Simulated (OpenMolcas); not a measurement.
# Eu³⁺ among point charges: CASSCF levels and susceptibility

Aim: the splitting of the states of Eu³⁺ in the field of 7 point charges, its lowest levels with spin-orbit coupling and its magnetic susceptibility.

Method: state-averaged CASSCF, spin-orbit coupling by RASSI with atomic mean-field integrals. Code: OpenMolcas 26.06.

## 1. The atom as given

- Species: Eu³⁺ (europium, Z = 63, 60 electrons)
- Basis: ANO-RCC-VDZP [7s6p4d2f1g], 68 functions
- Scalar Hamiltonian: DKH2, point nucleus
- Inactive shells: 1s 2s 2p 3s 3p 3d 4s 4p 4d 5s 5p
- Active space: 6 electrons in 7 orbitals (4f)
- Some configurations of this space: 4f⁶
- Orbitals: optimised for the highest spin of each parity, averaged over all roots

The outer shells:

4f6
```
4f [↑ ][↑ ][↑ ][↑ ][↑ ][↑ ][  ]
```

The ion sits among 7 point charges of -1 e arranged as a pentagonal bipyramid (D5h), 2.68 Å from the ion, with the axial distance 2.278 Å.

Each step is its own input file, run in one work folder so that later steps find the files of earlier ones. Labels, J, g values, rates, χT and fits are worked out afterwards by a script from the matrices that RASSI stores.

## 2. One- and two-electron integrals

Input file a.inp:

```
&GATEWAY
Coord
1

Eu 0.0 0.0 0.0
Basis=ANO-RCC-VDZP
Group=NoSym
NoMove
AngMom=0.0 0.0 0.0
AMFI
XField
7 Angstrom 0
2.680000 0.000000 0.000000 -1.000000
0.828166 2.548831 0.000000 -1.000000
-2.168166 1.575264 0.000000 -1.000000
-2.168166 -1.575264 0.000000 -1.000000
0.828166 -2.548831 0.000000 -1.000000
0.000000 0.000000 2.278000 -1.000000
0.000000 0.000000 -2.278000 -1.000000
&SEWARD
```

On the command line:

```console
$ OMP_NUM_THREADS=1 MOLCAS_MEM=2252 MOLCAS_PROJECT=a pymolcas a.inp > a.log
```

The program printed:

```text
Basis set label: EU.ANO-RCC...7S6P4D2F1G.

      Electronic valence basis set:
      ------------------
      Associated Effective Charge  63.000000 au
      Associated Actual Charge     63.000000 au
      Nuclear Model: Point charge

      Shell  nPrim  nBasis  Cartesian Spherical Contaminant
         s      25       7        X
         p      22       6        X
         d      15       4                 X
         f      11       2                 X
         g       4       1                 X
                  Relativistic Douglas-Kroll-Hess integrals:
                    - DKH order of Hamiltonian: 2
                    - DKH order of Properties : 0
                  Atomic mean-field integrals
```

## 3. Reference wave functions, septets, 7 roots

Input file a.inp:

```
&RASSCF
FileOrb=start.orb
Symmetry=1
Spin=7
nActEl=6 0 0
Inactive=27
Ras2=7
CIRoot=7 7 1
SDav=7
CIMx=300
Iter=120 100
PrWF=0.3
OrbListing=Nothing
MaxOrb=0
>>> COPY $Project.JobIph JOB001
```

On the command line:

```console
$ OMP_NUM_THREADS=1 MOLCAS_MEM=2252 MOLCAS_PROJECT=a pymolcas a.inp > a.log
```

start.orb holds the contracted functions of the basis, ordered by shell, or the orbitals of the step before.

The program printed, shortened:

```text
[...]
      Number of active orbitals                  7
[...]
      Spin quantum number                      3.0
[...]
      Active orbitals                            7
[...]
      Number of CSFs                             7
      Number of root(s) required                 7
[...]
      Convergence after  8 iterations
[...]
      Natural orbitals and occupation numbers for root  1
      sym 1:   1.000000   1.000000   1.000000  -0.000000   1.000000   1.000000   1.000000
      Natural orbitals and occupation numbers for root  2
      sym 1:   1.000000   1.000000   1.000000   1.000000  -0.000000   1.000000   1.000000
      Natural orbitals and occupation numbers for root  3
      sym 1:   1.000000   1.000000  -0.000000   1.000000   1.000000   1.000000   1.000000
::    RASSCF root number  1 Total energy: -10837.88515174
::    RASSCF root number  2 Total energy: -10837.88432326
::    RASSCF root number  3 Total energy: -10837.88432326
::    RASSCF root number  4 Total energy: -10837.88301584
::    RASSCF root number  5 Total energy: -10837.88301584
::    RASSCF root number  6 Total energy: -10837.88292596
::    RASSCF root number  7 Total energy: -10837.88292596
```

## 4. Reference wave functions, quintets, 140 roots

Input file a.inp:

```
&RASSCF
FileOrb=start.orb
Symmetry=1
Spin=5
nActEl=6 0 0
Inactive=27
Ras2=7
CIRoot=140 140 1
SDav=140
CIMx=300
Iter=120 100
PrWF=0.3
OrbListing=Nothing
MaxOrb=0
CIOnly
>>> COPY $Project.JobIph JOB002
```

On the command line:

```console
$ OMP_NUM_THREADS=1 MOLCAS_MEM=2252 MOLCAS_PROJECT=a pymolcas a.inp > a.log
```

The program printed, shortened:

```text
[...]
      Number of active orbitals                  7
[...]
      Spin quantum number                      2.0
[...]
      Active orbitals                            7
[...]
      Number of CSFs                           140
      Number of root(s) required               140
[...]
      Natural orbitals and occupation numbers for root  1
      sym 1:   0.924168   0.907057   0.822665   0.772627   0.773078   0.910873   0.889532
      Natural orbitals and occupation numbers for root  2
      sym 1:   0.907057   0.924168   0.773078   0.772627   0.822665   0.910873   0.889532
      Natural orbitals and occupation numbers for root  3
      sym 1:   0.952606   0.952606   0.825227   0.796085   0.825227   0.824124   0.824124
::    RASSCF root number  1 Total energy: -10837.77324334
::    RASSCF root number  2 Total energy: -10837.77324334
::    RASSCF root number  3 Total energy: -10837.77309279
[...]
::    RASSCF root number 27 Total energy: -10837.75133765
::    RASSCF root number 28 Total energy: -10837.75104644
::    RASSCF root number 29 Total energy: -10837.75104644
::    RASSCF root number 30 Total energy: -10837.75087764
```

CIOnly: the orbitals of an earlier block are kept, and only the CI is solved.

## 5. CASSCF: triplets, 162 roots

Input file a.inp:

```
&RASSCF
FileOrb=start.orb
Symmetry=1
Spin=3
nActEl=6 0 0
Inactive=27
Ras2=7
CIRoot=162 162 1
SDav=588
CIMx=300
Iter=120 100
PrWF=0.3
OrbListing=Nothing
MaxOrb=0
CIOnly
>>> COPY $Project.JobIph JOB003
```

On the command line:

```console
$ OMP_NUM_THREADS=1 MOLCAS_MEM=2252 MOLCAS_PROJECT=a pymolcas a.inp > a.log
```

The program printed, shortened:

```text
[...]
      Number of active orbitals                  7
[...]
      Spin quantum number                      1.0
[...]
      Active orbitals                            7
[...]
      Number of CSFs                           588
      Number of root(s) required               162
[...]
      Natural orbitals and occupation numbers for root  1
      sym 1:   0.859841   0.858333   0.857174   0.837385   0.865305   0.861560   0.860401
      Natural orbitals and occupation numbers for root  2
      sym 1:   0.857174   0.860401   0.865305   0.837385   0.858333   0.861560   0.859841
      Natural orbitals and occupation numbers for root  3
      sym 1:   0.866493   0.866493   0.857723   0.829763   0.857723   0.860902   0.860902
::    RASSCF root number  1 Total energy: -10837.67962561
::    RASSCF root number  2 Total energy: -10837.67962561
::    RASSCF root number  3 Total energy: -10837.67960997
[...]
::    RASSCF root number 27 Total energy: -10837.67009188
::    RASSCF root number 28 Total energy: -10837.67009188
::    RASSCF root number 29 Total energy: -10837.67008603
::    RASSCF root number 30 Total energy: -10837.67008603
```

CIOnly: the orbitals of an earlier block are kept, and only the CI is solved.

## 6. RASSI: spin-orbit coupling between the states

Input file a.inp:

```
&RASSI
NrOfJobIphs=2 7 77
1 2 3 4 5 6 7
1 2 3 4 5 6 7 8 9 10 11 12 13 14 15 16 17 18 19 20 21 22 23 24 25 26 27
28 29 30 31 32 33 34 35 36 37 38 39 40 41 42 43 44 45 46 47 48 49 50 51
52 53 54 55 56 57 58 59 60 61 62 63 64 65 66 67 68 69 70 71 72 73 74 75
76 77
IphNames
JOB001
JOB002
EJob
SpinOrbit
DIPRint=1.0
SOCoupling=1000.0
Subsets=2
Property=9
'ANGMOM' 1 'ANGMOM' 2 'ANGMOM' 3 'MLTPL  1' 1 'MLTPL  1' 2 'MLTPL  1' 3
'AMFI' 1 'AMFI' 2 'AMFI' 3
SOProperty=3
'ANGMOM' 1 'ANGMOM' 2 'ANGMOM' 3
```

The program printed, shortened:

```text
SPIN-FREE ENERGIES:
  (Shifted by EMIN (a.u.) =     -10837.8851517398)
 SF State       Relative EMIN(au)   Rel lowest level(eV)    D:o, cm**(-1)      L_eff
     1             0.0000000000        0.0000000000              0.0000         3.0
     2             0.0008284786        0.0225440520            181.8300         3.0
     3             0.0008284800        0.0225440888            181.8303         3.0
     4             0.0021358966        0.0581207071            468.7751         3.0
     5             0.0021358966        0.0581207071            468.7751         3.0
     6             0.0022257778        0.0605664991            488.5018         3.0
     7             0.0022257778        0.0605664991            488.5018         3.0
     8             0.1119084010        3.0451827237          24561.0551         2.0
     9             0.1119084010        3.0451827237          24561.0551         2.0
    10             0.1120589516        3.0492794140          24594.0971         2.0
[...]
Eigenvalues of complex Hamiltonian:
   -----------------------------------
  (Shifted by EMIN (a.u.) =     -10837.8851517398)
 SO State       Relative EMIN(au)   Rel lowest level(eV)    D:o, cm**(-1)     J-value
     1            -0.0163327438        0.0000000000              0.0000         0.2
     2            -0.0150281703        0.0354992558            286.3208         0.7
     3            -0.0150281693        0.0354992829            286.3210         0.7
     4            -0.0139935390        0.0636530061            513.3961         1.0
     5            -0.0121636187        0.1134476752            915.0172         1.1
     6            -0.0121636187        0.1134476751            915.0172         1.1
     7            -0.0115397674        0.1304235320           1051.9367         2.0
     8            -0.0112750302        0.1376274002           1110.0398         1.8
     9            -0.0112750297        0.1376274144           1110.0400         1.8
    10            -0.0079501992        0.2281006602           1839.7559         1.4
    11            -0.0079501992        0.2281006602           1839.7559         1.4
[...]
```

Time for these steps: 68 s (1 thread, shared host).

States without spin-orbit coupling:

```
  state  degeneracy  E (cm-1)  free-ion L (%)
 septet           1         0         F (100)
 septet           2       182         F (100)
 septet           2       469         F (100)
 septet           2       489         F (100)
quintet           2     24561         D (100)
quintet           1     24594         D (100)
quintet           2     24651         D (100)
quintet           2     27966         L (100)
quintet           2     27967         L (100)
quintet           2     28017         L (100)
quintet           2     28047         L (100)
quintet           2     28093         L (100)
quintet           2     28168         L (100)
quintet           2     28222         L (100)
quintet           2     28231         L (100)
quintet           1     28241         L (100)
quintet           1     29250         G (100)
quintet           2     29280         G (100)
quintet           2     29369         G (100)
quintet           2     29433         G (100)
quintet           2     29470         G (100)
quintet           1     33759         H (100)
quintet           2     33801         H (100)
quintet           2     33822         H (100)
```

With spin-orbit coupling:

```tsv
E (cm-1)	Degeneracy	2S+1	J	abs mJ (%)	g
0.0	1	7	0.16	0 (100)	
286.3	2	7	1.05	1 (100)	0.00 0.00 3.47
513.4	1	7	1.01	0 (100)	
915.0	2	7	2.04	2 (100)	0.00 0.00 6.73
1052	1	7	1.98	0 (100)	
1110	2	7	2.00	1 (100)	0.00 0.00 2.55
1840	2	7	3.04	3 (100)	0.00 0.00 9.67
1895	2	7	2.99	2 (100)	0.00 0.00 5.68
1935	2	7	3.00	1 (100)	0.00 0.00 3.10
1953	1	7	3.01	0 (100)	
2874	2	7	3.99	3 (100)	0.00 0.00 8.81
2892	2	7	4.00	2 (100)	0.00 0.00 6.03
2943	2	7	4.00	1 (100)	0.00 0.00 3.11
2964	1	7	4.00	0 (100)	
2981	2	7	4.02	4 (100)	0.00 0.00 12.32
3996	2	7	5.01	2 (100)	0.00 0.00 5.99
4005	2	7	5.00	3 (100)	0.00 0.00 8.86
4024	2	7	5.00	1 (100)	0.00 0.00 3.08
4042	1	7	4.99	0 (100)	
4073	2	7	4.99	4 (100)	0.00 0.00 11.85
4210	2	7	5.00	5 (100)	0.00 0.00 15.00
5106	1	7	5.99	0 (100)	
5135	2	7	5.99	1 (100)	0.00 0.00 2.68
5209	2	7	5.98	2 (100)	0.00 0.00 5.54
```

The table of states holds 24 of 46 computed; the rest, higher up, is left out. Principal g values are given for doublets only; a zero marks a field direction without first-order Zeeman splitting.

Powder χT (cm³ K/mol): 0.01 at 2 K, 0.03 at 5 K, 0.07 at 10 K, 0.13 at 20 K, 0.33 at 50 K, 0.64 at 100 K, 0.91 at 150 K, 1.11 at 200 K, 1.25 at 250 K, 1.37 at 300 K.

## 7. Summary of results

| quantity | value |
| --- | --- |
| method | CASSCF |
| spin-free ground state | septet, 1-fold in its orbital part |
| first state of the same spin within the active space | septet at 182 cm⁻¹ |
| lowest level | 1-fold |
| next level | 286.3 cm⁻¹ |
| χT at 300 K | 1.37 cm³ K/mol |
| effective moment at 300 K | 3.31 μB |

In words: The spin-free ground state (septet) comes to 100 % from free-ion F terms and keeps the highest spin of the shell. The quintets, triplets rest on orbitals optimised for another spin in at least one step, which raises them against the optimised states. Not all states of the active space went into the spin-orbit step. High states of lower spin are left out of the spin-orbit mixing, and CASSCF puts spin-flip levels too high. This is an electrostatic model: the charges have no orbitals.

Time and hardware: the OpenMolcas run behind this took 68 s on one thread (processor not recorded).
